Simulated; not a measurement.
# Li3In(001) (I4/mmm bulk, slab 9 Å thick): simulated STM

Aim: relax Li3In(001) (I4/mmm bulk, slab 9 Å thick), then simulate its STM images at several biases.

Method: DFT PBE, scalar-relativistic, plane waves, PAW.

## Step 1: The starting structure

Symmetry: P4/mmm, No. 123, tetragonal system. The conventional cell has a = 4.161 Å, b = 4.161 Å, c = 25.456 Å, α = 90.00°, β = 90.00°, γ = 90.00°. Around Li (site symmetry 4mm) lie 4 In at 2.94 Å and 4 Li at 2.97 Å. In (site symmetry 4mm) has 8 Li at 2.94 to 2.97 Å as nearest neighbours. Around Li (site symmetry 2mm) lie 8 Li at 2.94 to 2.97 Å and 4 In at 2.97 Å. Li (site symmetry 4/mmm) has 4 In at 2.94 Å and 8 Li at 2.97 Å as nearest neighbours. In (site symmetry 4/mmm) has 12 Li at 2.94 to 2.97 Å as nearest neighbours.

Coordinates:

```cif
data_structure
_symmetry_space_group_name_H-M 'P 1'
_symmetry_Int_Tables_number 1
_cell_length_a 4.1615
_cell_length_b 4.1615
_cell_length_c 25.4562
_cell_angle_alpha 90.000
_cell_angle_beta 90.000
_cell_angle_gamma 90.000
_cell_volume 440.84
loop_
_atom_site_label
_atom_site_type_symbol
_atom_site_fract_x
_atom_site_fract_y
_atom_site_fract_z
_atom_site_occupancy
Li1 Li 0.00000 0.00000 0.33391 1
In1 In 0.50000 0.50000 0.33391 1
Li2 Li 0.00000 0.50000 0.41695 1
Li3 Li 0.50000 0.00000 0.41695 1
Li4 Li 0.50000 0.50000 0.50000 1
In2 In 0.00000 0.00000 0.50000 1
Li5 Li 0.50000 0.00000 0.58305 1
Li6 Li 0.00000 0.50000 0.58305 1
Li7 Li 0.00000 0.00000 0.66609 1
In3 In 0.50000 0.50000 0.66609 1
```

Slab cut from the bulk at the bulk's listed lattice constants, lower half held.

## Step 2: Relaxing the atoms

The input, input.yaml:

```yaml
crystal:
  lattice:
    - [4.16146286, 0.0, 0.0]
    - [0.0, 4.16146286, 0.0]
    - [0.0, 0.0, 25.4561579007]
  atoms:
    - { symbol: Li, position: [0.0, 0.0, 0.3339074197] }
    - { symbol: In, position: [0.5, 0.5, 0.3339074197] }
    - { symbol: Li, position: [0.0, 0.5, 0.416953715] }
    - { symbol: Li, position: [0.5, 0.0, 0.416953715] }
    - { symbol: Li, position: [0.5, 0.5, 0.5] }
    - { symbol: In, position: [0.0, 0.0, 0.5] }
    - { symbol: Li, position: [0.5, 0.0, 0.583046285] }
    - { symbol: Li, position: [0.0, 0.5, 0.583046285] }
    - { symbol: Li, position: [0.0, 0.0, 0.6660925803] }
    - { symbol: In, position: [0.5, 0.5, 0.6660925803] }
basis:
  ecutwfc: 420
  fft_grid_basis: typed
kpoints:
  mp_grid: { grid: [6, 6, 1] }
hamiltonian:
  xc: pbe
scf:
  occupations: { method: gaussian, width: 0.1 }
output:
  forces: true
  eigenvalues: true
efield:
  axis: 3
  dipole_correction: true
  ramp_width: 0.04
relax:
  adjacent_minimum: "off"
  f_tol: 0.04
  max_steps: 40
  constraints: [{ sites: [0, 1, 2, 3] }]
```

Launch:

```
$ dft run input.yaml --threads 1 --pin off --max-ram 2211MiB --backend cpu --events-out ev --progress --plain --runs-dir out
```

The log of the run:

```text
Warning: RAYON_NUM_THREADS=1 ignored (pool sized by the plan → 1); use --threads N
Engine: dft, aarch64-unknown-linux-gnu
Pseudopotentials: kind: paw
Pseudopotential: Li, paw, valence charge 3, recommended cutoff 420 eV (normal), Li.paw
Pseudopotential: In, paw, valence charge 13, recommended cutoff 420 eV (normal), In.paw
Functional definition: PBE
  parameter kappa = 0.804
  parameter beta = 0.06672455060314922
  exchange = pbe_x(kappa = kappa, mu = beta*pi^2/3)
  correlation = pbe_c(beta = beta)
Crystal: 10 atoms, lattice volume = 440.844 Å³
Basis set: ecut = 420 eV, 8533 PW (Γ), exchange–correlation on 60×60×360 points (8 copies of the dense FFT grid, shifted against one another)
Bands: 40, of which v1, the nominal top of the filled ones, is band 30 counted from 1 (29 counted from 0)
Symmetry: 8 space group operations
k-points: 10 of 36
Non-local potential: Li, projectors of the file, l = 0: 3, l = 1: 2, l = 2: 1
Non-local potential: In, projectors of the file, l = 0: 2, l = 1: 2, l = 2: 2, l = 3: 2
PAW form: soft (Blöchl's): semilocal exchange-correlation on the pseudo side does not see the compensation charge
PAW one-centre angular grid: Li, 110 points (default); XC on 64 Gauss nodes
PAW one-centre angular grid: In, 590 points (default); XC on 64 Gauss nodes
Initial density: superposition of atomic densities (neutral atoms: chi_scale 0, normalization atom), corrected by the library's trained network
Initial wavefunctions: pseudopotential atomic-orbital guess
Functional: x = pbe(κ = 0.804, μ = 0.2195149727645171), c = pbe(β = 0.06672455060314922)
SCF iter   1: F=—  HF=-18227.208585 eV  |F-HF|=—  |Δ(HF+E_count)|=         —  Δρ=1.35e-3  dr2=7.63e-2  ethr=1.77e-3  p=0.000 e·Å  D=2.98e-15 V/Å  ΔV_dip=-0.00 eV  dr2_dipole=9.23e-8  V_vac-E_F(+/−)=3.77/3.77 eV  ⟨swp⟩=12.5  Hψ=2171  notcnv=0  defer=1
efield: sawtooth ramp at fractional position 0.9800 (placed from the atoms, in the widest stretch of the axis that holds none; the zero of the levels goes with the place), width 0.0400; the density the first Hamiltonian is built on has a dipole p = 0.000 e·Å; the dipole correction subtracts the counter field D = 2.98e-15 V/Å, which shifts the + side's vacuum level by -0.00 eV against the − side's; the planar-averaged density in the ramp window peaks in size at 2.0e-5 e/Å³
preconditioner: auto → LDOS  [metal: Δε(μ)=0.022 eV  Ē_g=12.829 eV  σ=0.100 eV  W_gap=0.12  n_scr=58 (ndim 8)  ℏωp=12.0 eV  f_vac=0.504  D(μ)=5.89/eV (n_scr^D=24)  β→1.0]
SCF iter   2: F=—  HF=-18227.200588 eV  |F-HF|=—  |Δ(HF+E_count)|=   8.00e-3  Δρ=8.80e-4  dr2=6.99e-3  ethr=1.27e-4  p=-0.000 e·Å  D=-2.83e-6 V/Å  ΔV_dip=0.00 eV  dr2_dipole=5.86e-8  V_vac-E_F(+/−)=3.86/3.86 eV  ⟨swp⟩=2.4  Hψ=663  notcnv=0  defer=19
SCF iter   3: F=—  HF=-18227.200298 eV  |F-HF|=—  |Δ(HF+E_count)|=   2.89e-4  Δρ=3.28e-4  dr2=1.12e-3  ethr=1.16e-5  p=-0.000 e·Å  D=-1.82e-6 V/Å  ΔV_dip=0.00 eV  dr2_dipole=1.14e-8  V_vac-E_F(+/−)=3.86/3.86 eV  ⟨swp⟩=2.0  Hψ=613  notcnv=0  defer=19
SCF iter   4: F=—  HF=-18227.200136 eV  |F-HF|=—  |Δ(HF+E_count)|=   1.63e-4  Δρ=8.30e-5  dr2=3.25e-4  ethr=1.86e-6  p=-0.000 e·Å  D=-1.19e-6 V/Å  ΔV_dip=0.00 eV  dr2_dipole=2.68e-9  V_vac-E_F(+/−)=3.86/3.86 eV  ⟨swp⟩=2.1  Hψ=573  notcnv=0  defer=19
iter 5 did not close the SCF: its close was put off for the readings that it lacked (scf_convergence_deferred on its scf_iter line)
SCF iter   5: F=-18227.200104 eV  HF=-18227.200131 eV  |F-HF|=2.70e-5  |Δ(HF+E_count)|=   4.90e-6  Δρ=3.15e-5  dr2=3.87e-5  ethr=5.41e-7  p=-0.000 e·Å  D=-6.82e-7 V/Å  ΔV_dip=0.00 eV  dr2_dipole=5.38e-11  V_vac-E_F(+/−)=3.86/3.86 eV  ⟨swp⟩=1.3  Hψ=373  notcnv=0  defer=19
SCF iter   6: F=-18227.200130 eV  HF=-18227.200133 eV  |F-HF|=3.49e-6  |Δ(HF+E_count)|=   2.24e-6  Δρ=2.27e-5  dr2=5.51e-6  ethr=6.45e-8  p=-0.000 e·Å  D=-3.94e-7 V/Å  ΔV_dip=0.00 eV  dr2_dipole=3.62e-12  V_vac-E_F(+/−)=3.86/3.86 eV  ⟨swp⟩=12.7  Hψ=1941  notcnv=0
SCF 1 converged in 6 iterations: F = -18227.200130 eV  dr2 = 5.51e-6
relax step   1: F+E_penalty+E_count = -18227.20012962 eV  Δ(F+E_penalty+E_count) = +0.000e0 eV  max|allowed force component| = 2.590e-1 eV/Å  Δτ_max = 0.0000 Å  (6 SCF iters, dr2 threshold 4.00e-5 eV, accepted)
Initial density: handed on by an earlier stage of this run
Initial wavefunctions: those handed on with the density
iter 1 solved again at ethr=2.34e-4 eV; its pass at ethr=3.10e-3 eV (dr2=1.40e-1 eV) is discarded
SCF iter   1: F=—  HF=-18227.263241 eV  |F-HF|=—  |Δ(HF+E_count)|=         —  Δρ=1.78e-3  dr2=1.27e-1  ethr=2.34e-4  p=-0.000 e·Å  D=-5.79e-7 V/Å  ΔV_dip=0.00 eV  dr2_dipole=2.63e-2  V_vac-E_F(+/−)=3.86/3.86 eV  ⟨swp⟩=1.0  Hψ=1523  notcnv=0  defer=23
efield: sawtooth ramp at fractional position 0.9800 (handed on by an earlier solve), width 0.0400; the density the first Hamiltonian is built on has a dipole p = -0.000 e·Å; the dipole correction subtracts the counter field D = -5.79e-7 V/Å, which shifts the + side's vacuum level by +0.00 eV against the − side's; the planar-averaged density in the ramp window peaks in size at 1.1e-6 e/Å³
preconditioner: auto → LDOS  [metal: Δε(μ)=0.016 eV  Ē_g=12.820 eV  σ=0.100 eV  W_gap=0.09  n_scr=58 (ndim 8)  ℏωp=12.0 eV  f_vac=0.503  D(μ)=5.66/eV (n_scr^D=16)  β→1.0]
SCF iter   2: F=—  HF=-18227.254222 eV  |F-HF|=—  |Δ(HF+E_count)|=   9.02e-3  Δρ=6.20e-4  dr2=1.40e-2  ethr=2.12e-4  p=0.006 e·Å  D=2.47e-3 V/Å  ΔV_dip=-0.06 eV  dr2_dipole=1.54e-3  V_vac-E_F(+/−)=3.80/3.86 eV  ⟨swp⟩=2.0  Hψ=398  notcnv=0  defer=23
SCF iter   3: F=—  HF=-18227.254344 eV  |F-HF|=—  |Δ(HF+E_count)|=   1.22e-4  Δρ=2.86e-4  dr2=3.23e-3  ethr=2.33e-5  p=0.009 e·Å  D=3.61e-3 V/Å  ΔV_dip=-0.09 eV  dr2_dipole=2.85e-4  V_vac-E_F(+/−)=3.76/3.85 eV  ⟨swp⟩=2.0  Hψ=419  notcnv=0  defer=23
SCF iter   4: F=—  HF=-18227.254366 eV  |F-HF|=—  |Δ(HF+E_count)|=   2.18e-5  Δρ=3.01e-4  dr2=1.27e-3  ethr=5.39e-6  p=0.012 e·Å  D=4.88e-3 V/Å  ΔV_dip=-0.12 eV  dr2_dipole=1.05e-4  V_vac-E_F(+/−)=3.72/3.84 eV  ⟨swp⟩=2.0  Hψ=549  notcnv=0  defer=24
SCF iter   5: F=—  HF=-18227.254184 eV  |F-HF|=—  |Δ(HF+E_count)|=   1.82e-4  Δρ=5.32e-5  dr2=6.26e-5  ethr=2.12e-6  p=0.014 e·Å  D=5.66e-3 V/Å  ΔV_dip=-0.14 eV  dr2_dipole=3.29e-7  V_vac-E_F(+/−)=3.70/3.84 eV  ⟨swp⟩=2.0  Hψ=575  notcnv=0  defer=27
SCF iter   6: F=—  HF=-18227.254182 eV  |F-HF|=—  |Δ(HF+E_count)|=   1.56e-6  Δρ=1.96e-5  dr2=6.98e-6  ethr=1.04e-7  p=0.015 e·Å  D=6.11e-3 V/Å  ΔV_dip=-0.16 eV  dr2_dipole=1.32e-6  V_vac-E_F(+/−)=3.68/3.84 eV  ⟨swp⟩=2.0  Hψ=408  notcnv=0  defer=27
SCF iter   7: F=-18227.254182 eV  HF=-18227.254182 eV  |F-HF|=5.80e-8  |Δ(HF+E_count)|=   3.98e-7  Δρ=9.31e-6  dr2=5.24e-7  ethr=6.99e-9  p=0.015 e·Å  D=6.29e-3 V/Å  ΔV_dip=-0.16 eV  dr2_dipole=1.14e-8  V_vac-E_F(+/−)=3.68/3.84 eV  ⟨swp⟩=12.6  Hψ=1905  notcnv=0
SCF 2 converged in 7 iterations: F = -18227.254182 eV  dr2 = 5.24e-7
relax step   2: F+E_penalty+E_count = -18227.25418238 eV  Δ(F+E_penalty+E_count) = -5.405e-2 eV  max|allowed force component| = 7.424e-2 eV/Å  Δτ_max = 0.1912 Å  (7 SCF iters, dr2 threshold 4.19e-6 eV, accepted)
SCF iter   1: F=—  HF=-18227.258461 eV  |F-HF|=—  |Δ(HF+E_count)|=         —  Δρ=8.86e-4  dr2=8.25e-3  ethr=4.08e-4  p=0.015 e·Å  D=6.29e-3 V/Å  ΔV_dip=-0.16 eV  dr2_dipole=5.13e-4  V_vac-E_F(+/−)=3.68/3.84 eV  ⟨swp⟩=3.9  Hψ=866  notcnv=0  defer=33
efield: sawtooth ramp at fractional position 0.9800 (handed on by an earlier solve), width 0.0400; the density the first Hamiltonian is built on has a dipole p = 0.015 e·Å; the dipole correction subtracts the counter field D = 6.29e-3 V/Å, which shifts the + side's vacuum level by -0.16 eV against the − side's; the planar-averaged density in the ramp window peaks in size at 8.0e-7 e/Å³
preconditioner: auto → LDOS  [metal: Δε(μ)=0.085 eV  Ē_g=12.790 eV  σ=0.100 eV  W_gap=0.42  n_scr=58 (ndim 8)  ℏωp=12.0 eV  f_vac=0.503  D(μ)=5.74/eV (n_scr^D=24)  β→1.0]
SCF iter   2: F=—  HF=-18227.257076 eV  |F-HF|=—  |Δ(HF+E_count)|=   1.38e-3  Δρ=3.49e-4  dr2=1.17e-2  ethr=1.37e-5  p=0.016 e·Å  D=6.77e-3 V/Å  ΔV_dip=-0.17 eV  dr2_dipole=5.08e-3  V_vac-E_F(+/−)=3.66/3.84 eV  ⟨swp⟩=2.0  Hψ=560  notcnv=0  defer=34
SCF iter   3: F=—  HF=-18227.257032 eV  |F-HF|=—  |Δ(HF+E_count)|=   4.42e-5  Δρ=1.64e-4  dr2=1.97e-3  ethr=1.37e-5  p=0.017 e·Å  D=7.02e-3 V/Å  ΔV_dip=-0.18 eV  dr2_dipole=9.02e-4  V_vac-E_F(+/−)=3.65/3.83 eV  ⟨swp⟩=1.0  Hψ=366  notcnv=0  defer=34
SCF iter   4: F=—  HF=-18227.257115 eV  |F-HF|=—  |Δ(HF+E_count)|=   8.34e-5  Δρ=1.49e-4  dr2=1.82e-4  ethr=3.29e-6  p=0.018 e·Å  D=7.38e-3 V/Å  ΔV_dip=-0.19 eV  dr2_dipole=4.58e-6  V_vac-E_F(+/−)=3.64/3.82 eV  ⟨swp⟩=1.1  Hψ=367  notcnv=0  defer=34
SCF iter   5: F=—  HF=-18227.257074 eV  |F-HF|=—  |Δ(HF+E_count)|=   4.13e-5  Δρ=2.94e-5  dr2=1.31e-5  ethr=3.04e-7  p=0.018 e·Å  D=7.47e-3 V/Å  ΔV_dip=-0.19 eV  dr2_dipole=1.44e-6  V_vac-E_F(+/−)=3.63/3.82 eV  ⟨swp⟩=2.0  Hψ=550  notcnv=0  defer=34
SCF iter   6: F=—  HF=-18227.257103 eV  |F-HF|=—  |Δ(HF+E_count)|=   2.90e-5  Δρ=9.31e-6  dr2=1.69e-6  ethr=2.19e-8  p=0.018 e·Å  D=7.58e-3 V/Å  ΔV_dip=-0.19 eV  dr2_dipole=3.55e-7  V_vac-E_F(+/−)=3.63/3.82 eV  ⟨swp⟩=2.0  Hψ=554  notcnv=0  defer=34
SCF iter   7: F=—  HF=-18227.257103 eV  |F-HF|=—  |Δ(HF+E_count)|=   3.59e-7  Δρ=3.84e-6  dr2=1.62e-7  ethr=2.81e-9  p=0.019 e·Å  D=7.63e-3 V/Å  ΔV_dip=-0.19 eV  dr2_dipole=2.63e-8  V_vac-E_F(+/−)=3.63/3.82 eV  ⟨swp⟩=2.0  Hψ=437  notcnv=0  defer=34
SCF iter   8: F=—  HF=-18227.257104 eV  |F-HF|=—  |Δ(HF+E_count)|=   7.25e-8  Δρ=2.36e-6  dr2=1.48e-7  ethr=1.67e-10  p=0.019 e·Å  D=7.64e-3 V/Å  ΔV_dip=-0.19 eV  dr2_dipole=7.46e-8  V_vac-E_F(+/−)=3.63/3.82 eV  ⟨swp⟩=12.8  Hψ=1756  notcnv=0
SCF iter   9: F=-18227.257104 eV  HF=-18227.257104 eV  |F-HF|=4.08e-9  |Δ(HF+E_count)|=   5.72e-9  Δρ=4.52e-7  dr2=4.91e-9  ethr=1.67e-10  p=0.019 e·Å  D=7.65e-3 V/Å  ΔV_dip=-0.19 eV  dr2_dipole=3.49e-9  V_vac-E_F(+/−)=3.63/3.82 eV  ⟨swp⟩=4.7  Hψ=1340  notcnv=0
SCF 3 converged in 9 iterations: F = -18227.257104 eV  dr2 = 4.91e-9
relax step   3: F+E_penalty+E_count = -18227.25710354 eV  Δ(F+E_penalty+E_count) = -2.921e-3 eV  max|allowed force component| = 8.664e-2 eV/Å  Δτ_max = 0.0856 Å  (9 SCF iters, accepted)
SCF iter   1: F=—  HF=-18227.262315 eV  |F-HF|=—  |Δ(HF+E_count)|=         —  Δρ=6.16e-4  dr2=4.38e-2  ethr=4.36e-5  p=0.019 e·Å  D=7.65e-3 V/Å  ΔV_dip=-0.19 eV  dr2_dipole=1.25e-2  V_vac-E_F(+/−)=3.63/3.82 eV  ⟨swp⟩=2.8  Hψ=756  notcnv=0  defer=29
efield: sawtooth ramp at fractional position 0.9800 (handed on by an earlier solve), width 0.0400; the density the first Hamiltonian is built on has a dipole p = 0.019 e·Å; the dipole correction subtracts the counter field D = 7.65e-3 V/Å, which shifts the + side's vacuum level by -0.19 eV against the − side's; the planar-averaged density in the ramp window peaks in size at 7.8e-7 e/Å³
preconditioner: auto → LDOS  [metal: Δε(μ)=0.071 eV  Ē_g=12.783 eV  σ=0.100 eV  W_gap=0.37  n_scr=58 (ndim 8)  ℏωp=12.0 eV  f_vac=0.503  D(μ)=5.94/eV (n_scr^D=24)  β→1.0]
SCF iter   2: F=—  HF=-18227.259956 eV  |F-HF|=—  |Δ(HF+E_count)|=   2.36e-3  Δρ=3.30e-4  dr2=2.17e-3  ethr=4.36e-5  p=0.019 e·Å  D=7.94e-3 V/Å  ΔV_dip=-0.20 eV  dr2_dipole=8.85e-4  V_vac-E_F(+/−)=3.62/3.82 eV  ⟨swp⟩=1.1  Hψ=481  notcnv=0  defer=30
SCF iter   3: F=—  HF=-18227.260058 eV  |F-HF|=—  |Δ(HF+E_count)|=   1.02e-4  Δρ=1.80e-4  dr2=7.54e-4  ethr=3.62e-6  p=0.019 e·Å  D=7.96e-3 V/Å  ΔV_dip=-0.20 eV  dr2_dipole=6.79e-5  V_vac-E_F(+/−)=3.62/3.82 eV  ⟨swp⟩=2.0  Hψ=506  notcnv=0  defer=30
SCF iter   4: F=—  HF=-18227.260011 eV  |F-HF|=—  |Δ(HF+E_count)|=   4.63e-5  Δρ=6.34e-5  dr2=6.73e-5  ethr=1.26e-6  p=0.019 e·Å  D=7.94e-3 V/Å  ΔV_dip=-0.20 eV  dr2_dipole=1.57e-7  V_vac-E_F(+/−)=3.62/3.82 eV  ⟨swp⟩=2.0  Hψ=461  notcnv=0  defer=30
SCF iter   5: F=—  HF=-18227.260034 eV  |F-HF|=—  |Δ(HF+E_count)|=   2.26e-5  Δρ=1.81e-5  dr2=9.10e-6  ethr=1.12e-7  p=0.019 e·Å  D=7.90e-3 V/Å  ΔV_dip=-0.20 eV  dr2_dipole=4.53e-6  V_vac-E_F(+/−)=3.62/3.82 eV  ⟨swp⟩=2.0  Hψ=438  notcnv=0  defer=30
SCF iter   6: F=—  HF=-18227.260034 eV  |F-HF|=—  |Δ(HF+E_count)|=   5.53e-7  Δρ=6.05e-6  dr2=1.63e-6  ethr=1.52e-8  p=0.019 e·Å  D=7.85e-3 V/Å  ΔV_dip=-0.20 eV  dr2_dipole=1.03e-6  V_vac-E_F(+/−)=3.62/3.82 eV  ⟨swp⟩=2.0  Hψ=393  notcnv=0  defer=30
SCF iter   7: F=—  HF=-18227.260034 eV  |F-HF|=—  |Δ(HF+E_count)|=   5.62e-8  Δρ=3.22e-6  dr2=1.52e-7  ethr=2.71e-9  p=0.019 e·Å  D=7.81e-3 V/Å  ΔV_dip=-0.20 eV  dr2_dipole=8.53e-8  V_vac-E_F(+/−)=3.62/3.82 eV  ⟨swp⟩=2.0  Hψ=553  notcnv=0  defer=30
SCF iter   8: F=-18227.260034 eV  HF=-18227.260034 eV  |F-HF|=1.61e-8  |Δ(HF+E_count)|=  3.64e-10  Δρ=9.21e-7  dr2=2.49e-8  ethr=1.67e-10  p=0.019 e·Å  D=7.79e-3 V/Å  ΔV_dip=-0.20 eV  dr2_dipole=1.79e-8  V_vac-E_F(+/−)=3.62/3.82 eV  ⟨swp⟩=11.6  Hψ=1726  notcnv=0
SCF 4 converged in 8 iterations: F = -18227.260034 eV  dr2 = 2.49e-8
relax step   4: F+E_penalty+E_count = -18227.26003448 eV  Δ(F+E_penalty+E_count) = -2.931e-3 eV  max|allowed force component| = 2.613e-2 eV/Å  Δτ_max = 0.0566 Å  (8 SCF iters, accepted)
SCF converged after 8 iterations
Free energy (F): -18227.260034 eV
Harris-Foulkes:  -18227.260034 eV  (|F-HF|=1.61e-8)
Internal energy: -18227.230408 eV  (E = F + TS)
E sigma→0 (E₀):  -18227.245221 eV
Entropy (-TS):   -0.029626 eV (-2.963 meV/atom)
Fermi energy:    0.174675 eV
Dipole field:    D = 0.007672 V/Å  (p = 0.018691 e·Å, saw-weighted, corrected)
Work function:   Φ+ = 3.6216 eV   Φ− = 3.8169 eV
Levels:          The Fermi level and band energies are counted from a zero that moves with the ramp; work functions are not
--- Per-component energies (eV) ---
  E_band       = -1110.763030
  E_kinetic    = 876.170064
  E_local      = -30088.856799  (includes V_loc(G=0)·N_el)
  E_nonlocal   = 863.978770
  E_hartree    = 14308.716564
  E_xc         = -719.671253
  E_vxc        = -392.365576  (∫ρ·V_xc dr)
  E_paw        = -12604.210512  (= ΣΔE_a)
  E_vpaw       = -987.162091  (= ΣTr[D̂ρ^β])
  E_aug_tail   = 0.000167  (compensation charges beyond the density's cutoff)
  E_efield     = 0.000072  (sawtooth field / dipole correction)
  E_vefield    = 0.021961  (∫n·V_field dr)
  E_ewald      = 9136.642520
  E_smearing   = -0.029626  (= −TS)
  E_closure    = 0.000000  (closes the sum)
  Σ components = -18227.260034   (vs F -18227.260034, Δ=0.00e0)
--- Forces (eV/Å), atoms counted from 1 ---
  atom   1  Li    -0.00000000     0.00000000    -0.22297590
  atom   2  In    -0.00000000     0.00000000     0.16984718
  atom   3  Li     0.00000000     0.00000000     0.01864542
  atom   4  Li     0.00000000     0.00000000     0.01864542
  atom   5  Li     0.00000000     0.00000000     0.00546122
  atom   6  In     0.00000000     0.00000000     0.01219594
  atom   7  Li     0.00000000     0.00000000    -0.01694353
  atom   8  Li     0.00000000     0.00000000    -0.01694353
  atom   9  Li    -0.00000000     0.00000000     0.00599384
  atom  10  In     0.00000000     0.00000000     0.02612908
  max |Σ_I F_I| component: 5.51e-5 eV/Å
--- Band table (eV; the first three rows and the last of 10) ---
  k-point 0: bands = ["-46.6686", "-46.4146", "-46.0072", "-45.9862", "-45.9813", "-45.9684", "-45.9568", "-14.2799", "-14.2511", "-14.2511", "-14.2403", "-14.2203", "-14.2127", "-14.2123", "-14.2009", "-14.2009", "-14.1845", "-14.0272", "-13.9892", "-13.9870", "-13.9870", "-13.9836", "-6.3508", "-5.9422", "-5.6602", "-2.0906", "-0.7768", "0.2356", "0.9393", "0.9393", "1.7037", "1.7037", "2.4251", "2.4251", "3.0733", "3.5416", "3.6777", "3.9127", "4.1065", "4.7493"]
  k-point 1: bands = ["-46.6686", "-46.4146", "-46.0058", "-45.9875", "-45.9802", "-45.9683", "-45.9581", "-14.2774", "-14.2553", "-14.2507", "-14.2305", "-14.2249", "-14.2124", "-14.2050", "-14.2004", "-14.2000", "-14.1891", "-14.0184", "-13.9942", "-13.9915", "-13.9865", "-13.9794", "-6.1721", "-5.7684", "-5.4993", "-1.9183", "-0.6670", "-0.1719", "0.2526", "0.5973", "0.9718", "1.1971", "1.9560", "2.6788", "2.9573", "3.3839", "3.8344", "4.0219", "4.3538", "5.1609"]
  k-point 2: bands = ["-46.6685", "-46.4145", "-46.0018", "-45.9911", "-45.9776", "-45.9677", "-45.9613", "-14.2749", "-14.2634", "-14.2499", "-14.2342", "-14.2131", "-14.2120", "-14.2086", "-14.1996", "-14.1980", "-14.1751", "-14.0075", "-14.0040", "-14.0005", "-13.9856", "-13.9643", "-5.6793", "-5.3139", "-5.1227", "-1.7817", "-1.6978", "-0.9801", "-0.9206", "0.1573", "0.6828", "1.9203", "1.9459", "2.6695", "2.9362", "3.3234", "4.0059", "4.3742", "4.6622", "5.0018"]
  k-point 9: bands = ["-46.6684", "-46.4143", "-45.9956", "-45.9956", "-45.9751", "-45.9663", "-45.9663", "-14.2650", "-14.2650", "-14.2535", "-14.2526", "-14.2183", "-14.2145", "-14.2145", "-14.1852", "-14.1644", "-14.1364", "-14.0240", "-14.0018", "-14.0018", "-13.9563", "-13.9457", "-4.0451", "-3.8558", "-3.8336", "-1.5608", "-1.5608", "-1.1488", "-1.1488", "-1.0471", "-1.0471", "-0.7356", "0.0900", "0.3138", "1.5205", "3.2591", "3.3051", "3.8376", "3.8376", "4.1351"]
--- Relaxed structure (4 steps of the walk, 4 accepted, 0 SCFs on fresh bases) ---
  F+E_penalty+E_count = -18227.26003448 eV   max|allowed force component| = 2.613e-2 eV/Å
  atoms:
    - { symbol: Li, position: [0.0, 0.0, 0.33390741969999993] }
    - { symbol: In, position: [0.5, 0.5, 0.33390741969999993] }
    - { symbol: Li, position: [0.0, 0.5, 0.41695371499999995] }
    - { symbol: Li, position: [0.5, 0.0, 0.41695371499999995] }
    - { symbol: Li, position: [0.5, 0.5, 0.49942168971374407] }
    - { symbol: In, position: [4.6280118534741307e-35, 0.0, 0.4971064294466898] }
    - { symbol: Li, position: [0.5, 0.0, 0.5801025818056592] }
    - { symbol: Li, position: [2.3140059267370653e-35, 0.5, 0.5801025818056592] }
    - { symbol: Li, position: [-3.977197686579331e-36, 0.0, 0.6783249762594445] }
    - { symbol: In, position: [0.5, 0.5, 0.6590623157775413] }
```

It took 77 s on 1 thread of Arm Neoverse V1, shared host; peak memory 0.56 GiB.

Relaxation path:

```
step  E - E(step 1) (eV/cell)  largest force component (eV/Å)
   1                   0.0000                          0.2590
   2                  -0.0541                          0.0742
   3                  -0.0570                          0.0866
   4                  -0.0599                          0.0261
```

Step 1 is the start.

The cell repeats along c, and a dipole correction in the vacuum removes the field between the copies.

Atoms 1, 2, 3, 4, counted from 1, stay fixed.

Read from this run: work function 3.62 eV (top face), 3.82 eV (bottom face); dipole along +c 0.019 e·Å per cell.

(Continued in part 2 of 2.)
